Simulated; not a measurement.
# ZnAu: what changed settings do, part 2 of 2

The task: vary one input for ZnAu at random, run each variation, and where one fails, undo its changes one group at a time.

DFT PBE, scalar-relativistic, plane waves, PAW for the reference; the trials change it, as their inputs show. Earlier steps stand in the parts before.

These settings were drawn at random to show what each does; none of the numbers is a converged property of the crystal.

The input of step 2, to which the differences refer:

```yaml
crystal:
  lattice:
    - [3.15005251, 0.0, 0.0]
    - [0.0, 3.15005251, 0.0]
    - [0.0, 0.0, 3.15005251]
  atoms:
    - { symbol: Zn, position: [0.5, 0.5, 0.5] }
    - { symbol: Au, position: [0.0, 0.0, 0.0] }
basis:
  ecutwfc: 420
kpoints:
  mp_grid: { grid: [8, 8, 8] }
hamiltonian:
  xc: pbe
scf:
  occupations: { method: gaussian, width: 0.1 }
output:
  forces: true
  stress: true
  eigenvalues: true
```

## 7. Trial 4, with the mixing set back

input.yaml

```yaml
crystal:
  lattice:
    - [3.15005251, 0.0, 0.0]
    - [0.0, 3.15005251, 0.0]
    - [0.0, 0.0, 3.15005251]
  atoms:
    - { symbol: Zn, position: [0.5, 0.5, 0.5] }
    - { symbol: Au, position: [0.0, 0.0, 0.0] }
basis:
  ecutwfc: 420
kpoints:
  mp_grid: { grid: [8, 8, 8] }
hamiltonian:
  xc: pbe
scf:
  occupations: { method: gaussian, width: "0.01 Ry" }
  max_iter: 80
  convergence: { dr2_threshold: "1e-9 eV" }
output:
  forces: true
  stress: true
  eigenvalues: true
```

Started as:

```
$ dft run input.yaml --threads 1 --pin off --max-ram 1331MiB --backend cpu --events-out ev --progress --plain --runs-dir out
```

What it wrote (excerpt; [...] marks lines left out):

```text
Warning: output.stress: scf.convergence.dr2_threshold = 1e-9 eV is looser than the 2e-10 eV advised for a printed stress (1e-10 eV for each atom of the cell: 2). What an SCF threshold leaves in a stress goes as its square root, and in the free energy as the threshold itself, and one [...]
Warning: RAYON_NUM_THREADS=1 ignored (pool sized by the plan → 1); use --threads N
[...]
Pseudopotentials: kind: paw
Pseudopotential: Zn, paw, valence charge 12, recommended cutoff 420 eV (normal), Zn.paw
Pseudopotential: Au, paw, valence charge 19, recommended cutoff 420 eV (normal), Au.paw
Functional definition: PBE
[...]
Crystal: 2 atoms, lattice volume = 31.257 Å³
Basis set: ecut = 420 eV, 619 PW (Γ), exchange–correlation on 48×48×48 points (8 copies of the dense FFT grid, shifted against one another)
Bands: 20, of which v1, the nominal top of the filled ones, is band 16 counted from 1 (15 counted from 0)
Symmetry: 48 space group operations
Space group: Pm-3m (ITA 221), of the structure as read, at distance tolerance 3.2e-5 Å
k-points: 35 of 512
[...]
SCF iter   1: F=—  HF=-16468.775426 eV  |F-HF|=—  |Δ(HF+E_count)|=         —  Δρ=2.32e-3  dr2=1.66e-3  ethr=1.77e-3  ⟨swp⟩=5.0  Hψ=2907  notcnv=0
[...]
SCF iter   7: F=-16468.776188 eV  HF=-16468.776188 eV  |F-HF|=1.38e-10  |Δ(HF+E_count)|=   6.53e-9  Δρ=1.31e-6  dr2=1.95e-10  ethr=3.23e-12  ⟨swp⟩=4.2  Hψ=3167  notcnv=0
[...]
SCF converged after 7 iterations
Free energy (F): -16468.776188 eV
[...]
E sigma→0 (E₀):  -16468.775106 eV
Entropy (-TS):   -0.002166 eV (-1.083 meV/atom)
Fermi energy:    16.896714 eV
[...]
--- Forces (eV/Å), atoms counted from 1 ---
  atom   1  Zn     0.00000000    -0.00000000    -0.00000000
  atom   2  Au    -0.00000000    -0.00000000    -0.00000000
[...]
--- Stress (GPa, compression-positive) ---
        4.685554       0.000000       0.000000
        0.000000       4.685554       0.000000
        0.000000       0.000000       4.685554
  P = ⅓ Tr σ = 4.6856 GPa (46.856 kbar)
--- Band table (eV; the first three rows and the last of 35) ---
  k-point 0: bands = ["-89.1473", "-40.5689", "-40.5689", "-40.5689", "6.4035", "8.8971", "8.8971", "9.5844", "9.5844", "9.5844", "11.5894", "11.5894", "13.2790", "13.2790", "13.2790", "21.9813", "21.9813", "21.9813", "25.8312", "29.0617"]
[...]
```

It took 1.5 s on 1 thread of an x86-64 CPU, shared host; peak memory 0.37 GiB.

The run converges in 7 SCF iterations on 35 irreducible k-points: energy 0.16 meV per atom above the reference, pressure 4.69 GPa, no gap on the mesh. It warns that the typed SCF threshold is loose for the stress.

## 8. Trial 5

input.yaml: that of step 2 with these lines changed.

```diff
@@ -14,4 +14,5 @@
   xc: pbe
+  dispersion: d3bj
 scf:
-  occupations: { method: gaussian, width: 0.1 }
+  occupations: { method: gaussian, width: "0.01 Ry" }
 output:
```

Started as:

```
$ dft run input.yaml --threads 1 --pin off --max-ram 1331MiB --backend cpu --events-out ev --progress --plain --runs-dir out
```

What it wrote (excerpt; [...] marks lines left out):

```text
Warning: RAYON_NUM_THREADS=1 ignored (pool sized by the plan → 1); use --threads N
[...]
Pseudopotentials: kind: paw
Pseudopotential: Zn, paw, valence charge 12, recommended cutoff 420 eV (normal), Zn.paw
Pseudopotential: Au, paw, valence charge 19, recommended cutoff 420 eV (normal), Au.paw
Functional definition: PBE
[...]
Crystal: 2 atoms, lattice volume = 31.257 Å³
Basis set: ecut = 420 eV, 619 PW (Γ), exchange–correlation on 48×48×48 points (8 copies of the dense FFT grid, shifted against one another)
Bands: 20, of which v1, the nominal top of the filled ones, is band 16 counted from 1 (15 counted from 0)
Symmetry: 48 space group operations
Space group: Pm-3m (ITA 221), of the structure as read, at distance tolerance 3.2e-5 Å
k-points: 35 of 512
[...]
SCF iter   1: F=—  HF=-16469.864921 eV  |F-HF|=—  |Δ(HF+E_count)|=         —  Δρ=2.32e-3  dr2=1.66e-3  ethr=1.77e-3  ⟨swp⟩=5.0  Hψ=2907  notcnv=0
[...]
SCF iter   6: F=-16469.865683 eV  HF=-16469.865683 eV  |F-HF|=4.24e-9  |Δ(HF+E_count)|=   6.86e-8  Δρ=1.16e-5  dr2=1.42e-8  ethr=3.23e-10  ⟨swp⟩=5.7  Hψ=2861  notcnv=0
[...]
SCF converged after 6 iterations
Free energy (F): -16469.865683 eV
[...]
E sigma→0 (E₀):  -16469.864601 eV
Entropy (-TS):   -0.002166 eV (-1.083 meV/atom)
Fermi energy:    16.896710 eV
[...]
--- Forces (eV/Å), atoms counted from 1 ---
  atom   1  Zn     0.00000000     0.00000000     0.00000000
  atom   2  Au    -0.00000000     0.00000000    -0.00000000
[...]
--- Stress (GPa, compression-positive) ---
       -1.103887       0.000000       0.000000
       -0.000000      -1.103887       0.000000
        0.000000       0.000000      -1.103887
  P = ⅓ Tr σ = -1.1039 GPa (-11.039 kbar)
--- Band table (eV; the first three rows and the last of 35) ---
  k-point 0: bands = ["-89.1473", "-40.5689", "-40.5689", "-40.5689", "6.4035", "8.8972", "8.8972", "9.5845", "9.5845", "9.5845", "11.5894", "11.5894", "13.2790", "13.2790", "13.2790", "21.9813", "21.9813", "21.9813", "25.8312", "29.0617"]
[...]
```

Wall time 1.3 s (1 thread of an x86-64 CPU, shared host); peak memory 0.37 GiB.

The run converges in 6 SCF iterations on 35 irreducible k-points: pressure -1.10 GPa, no gap on the mesh.

## 9. Trial 6

input.yaml: that of step 2 with these lines changed.

```diff
@@ -13,3 +13,3 @@
 hamiltonian:
-  xc: pbe
+  xc: blyp
 scf:
```

Started as:

```
$ dft run input.yaml --threads 1 --pin off --max-ram 1331MiB --backend cpu --events-out ev --progress --plain --runs-dir out
```

What it wrote (excerpt; [...] marks lines left out):

```text
Warning: RAYON_NUM_THREADS=1 ignored (pool sized by the plan → 1); use --threads N
[...]
Pseudopotentials: kind: paw
Pseudopotential: Zn, paw, valence charge 12, recommended cutoff 420 eV (normal), Zn.paw
Pseudopotential: Au, paw, valence charge 19, recommended cutoff 420 eV (normal), Au.paw
Functional definition: BLYP
[...]
Crystal: 2 atoms, lattice volume = 31.257 Å³
Basis set: ecut = 420 eV, 619 PW (Γ), exchange–correlation on 48×48×48 points (8 copies of the dense FFT grid, shifted against one another)
Bands: 20, of which v1, the nominal top of the filled ones, is band 16 counted from 1 (15 counted from 0)
Symmetry: 48 space group operations
Space group: Pm-3m (ITA 221), of the structure as read, at distance tolerance 3.2e-5 Å
k-points: 35 of 512
[...]
SCF iter   1: F=—  HF=-16504.684868 eV  |F-HF|=—  |Δ(HF+E_count)|=         —  Δρ=8.10e-3  dr2=2.27e-2  ethr=1.77e-3  ⟨swp⟩=5.0  Hψ=2950  notcnv=0
[...]
SCF iter   7: F=-16504.682896 eV  HF=-16504.682896 eV  |F-HF|=2.11e-9  |Δ(HF+E_count)|=   9.27e-8  Δρ=4.33e-6  dr2=2.23e-9  ethr=3.23e-10  ⟨swp⟩=6.2  Hψ=3121  notcnv=0
[...]
SCF converged after 7 iterations
Free energy (F): -16504.682896 eV
[...]
E sigma→0 (E₀):  -16504.682560 eV
Entropy (-TS):   -0.000671 eV (-0.335 meV/atom)
Fermi energy:    17.379603 eV
[...]
--- Forces (eV/Å), atoms counted from 1 ---
  atom   1  Zn     0.00000000     0.00000000     0.00000000
  atom   2  Au    -0.00000000     0.00000000     0.00000000
[...]
--- Stress (GPa, compression-positive) ---
       13.447104      -0.000000      -0.000000
       -0.000000      13.447104       0.000000
       -0.000000       0.000000      13.447104
  P = ⅓ Tr σ = 13.4471 GPa (134.471 kbar)
--- Band table (eV; the first three rows and the last of 35) ---
  k-point 0: bands = ["-88.7048", "-40.0801", "-40.0801", "-40.0801", "6.9568", "9.2410", "9.2410", "9.8661", "9.8661", "9.8661", "12.0205", "12.0205", "13.7152", "13.7152", "13.7152", "22.4828", "22.4828", "22.4828", "25.9948", "29.9318"]
[...]
```

Run time: 1.6 s. Hardware: 1 thread of an x86-64 CPU, shared host; peak memory 0.36 GiB.

The run converges in 7 SCF iterations on 35 irreducible k-points: pressure 13.45 GPa, no gap on the mesh.

## 10. Trial 7

input.yaml: that of step 2 with these lines changed.

```diff
@@ -15,3 +15,4 @@
 scf:
-  occupations: { method: gaussian, width: 0.1 }
+  occupations: { method: explicit }
+  max_iter: 94
 output:
```

Started as:

```
$ dft run input.yaml --threads 1 --pin off --max-ram 1331MiB --backend cpu --events-out ev --progress --plain --runs-dir out
```

What it wrote:

```text
Error: invalid value for `scf.occupations.values`: required for method: explicit
```

It took 0.02 s on 1 thread, shared host; peak memory 0.05 GiB.

The program refuses the input.

With the occupations set back no drawn change is left, and the reference run shows that this converges.

## 11. Trial 8

input.yaml: that of step 2 with these lines changed.

```diff
@@ -8,8 +8,8 @@
     - { symbol: Au, position: [0.0, 0.0, 0.0] }
-basis:
-  ecutwfc: 420
+basis: {}
 kpoints:
-  mp_grid: { grid: [8, 8, 8] }
+  mp_grid: { grid: [2, 2, 2], shift: [0.33, 0.33, 0.17] }
+  band_path: { path: [[0, 0, 0], [0.5, 0, 0], [0.5, 0.5, 0.5]], npoints: 8 }
 hamiltonian:
-  xc: pbe
+  xc: pbesol
 scf:
```

Started as:

```
$ dft run input.yaml --threads 1 --pin off --max-ram 1331MiB --backend cpu --events-out ev --progress --plain --runs-dir out
```

What it wrote (excerpt; [...] marks lines left out):

```text
Warning: crystal.symmetry: narrowed to the stabiliser of the k-point mesh — unitary ops 48 → 4; excluded 44 operations that carry the 2×2×2 mesh (shift [0.33, 0.33, 0.17]) neither onto itself nor onto its reverse (the run samples exactly the mesh kpoints.mp_grid names, as under [...]
Warning: RAYON_NUM_THREADS=1 ignored (pool sized by the plan → 1); use --threads N
[...]
Pseudopotentials: kind: paw
Pseudopotential: Zn, paw, valence charge 12, recommended cutoff 420 eV (normal), Zn.paw
Pseudopotential: Au, paw, valence charge 19, recommended cutoff 420 eV (normal), Au.paw
Functional definition: PBEsol
[...]
Crystal: 2 atoms, lattice volume = 31.257 Å³
Basis set: ecut = 420 eV, 619 PW (Γ), exchange–correlation on 48×48×48 points (8 copies of the dense FFT grid, shifted against one another)
Bands: 20, of which v1, the nominal top of the filled ones, is band 16 counted from 1 (15 counted from 0)
Symmetry: 4 space group operations
k-points: 6 of 8
[...]
SCF iter   1: F=—  HF=-16288.286781 eV  |F-HF|=—  |Δ(HF+E_count)|=         —  Δρ=1.15e-2  dr2=2.52e-2  ethr=1.77e-3  ⟨swp⟩=5.0  Hψ=501  notcnv=0
[...]
SCF iter   7: F=-16288.277165 eV  HF=-16288.277165 eV  |F-HF|=5.29e-10  |Δ(HF+E_count)|=   3.25e-8  Δρ=4.62e-6  dr2=2.58e-9  ethr=3.23e-10  ⟨swp⟩=5.7  Hψ=454  notcnv=0
[...]
NSCF: frozen V_eff on 17 k-points
SCF converged after 7 iterations
Free energy (F): -16288.277165 eV
[...]
E sigma→0 (E₀):  -16288.268742 eV
Entropy (-TS):   -0.016846 eV (-8.423 meV/atom)
Fermi energy:    16.615207 eV
[...]
--- Forces (eV/Å), atoms counted from 1 ---
  atom   1  Zn     0.00000000     0.00000000     0.00000000
  atom   2  Au    -0.00000000    -0.00000000     0.00000000
[...]
--- Stress (GPa, compression-positive) ---
       -7.984470       7.839742       9.085564
        7.839742      -7.984470       9.085564
        9.085568       9.085568      13.305368
  P = ⅓ Tr σ = -0.8879 GPa (-8.879 kbar)
--- Band table (eV; the first three rows and the last of 6) ---
  k-point 0: bands = ["-89.4220", "-40.8727", "-40.8221", "-40.6875", "7.2136", "8.9959", "9.0301", "9.3826", "9.4277", "9.6052", "11.4683", "11.5496", "12.4129", "12.6118", "12.8722", "19.8442", "20.1478", "22.3393", "28.7224", "30.6798"]
[...]
```

Run time: 1.3 s. Hardware: 1 thread of an x86-64 CPU, shared host; peak memory 0.34 GiB.

The run converges in 7 SCF iterations on 6 irreducible k-points: pressure -0.89 GPa, no gap on the mesh. It warns that the mesh lowers the symmetry.

## 12. Summary of the trials

What follows sums up all 2 parts.

```
trial                                                       keys drawn  first outcome         set back  last run, energy against the reference (per atom)  its CPU time
    1          the dispersion correction, the SCF limits, the k-points      converged             none                                                n/a        0.85 s
    2                              the wavefunction cutoff, the mixing      converged             none                                            110 meV        0.98 s
    3                                          the wavefunction cutoff      converged             none                                           15.76 eV        0.78 s
    4                      the SCF limits, the mixing, the occupations        refused       the mixing                                           0.16 meV         1.5 s
    5                       the dispersion correction, the occupations      converged             none                                                n/a         1.3 s
    6                                                   the functional      converged             none                                                n/a         1.6 s
    7                                                  the occupations        refused  the occupations                                                n/a   under 0.1 s
    8  the wavefunction cutoff, the k-points, the task, the functional      converged             none                                                n/a         1.3 s
```

Of the 8 drawn inputs in this table 6 converged at once. Energies (at zero smearing) are compared only where functional, U, dispersion, potentials, charge, fields and number of atoms are the reference's. The inputs are trials, many of them unsound on purpose. Their numbers show the effect of the settings and aren't properties of the material.
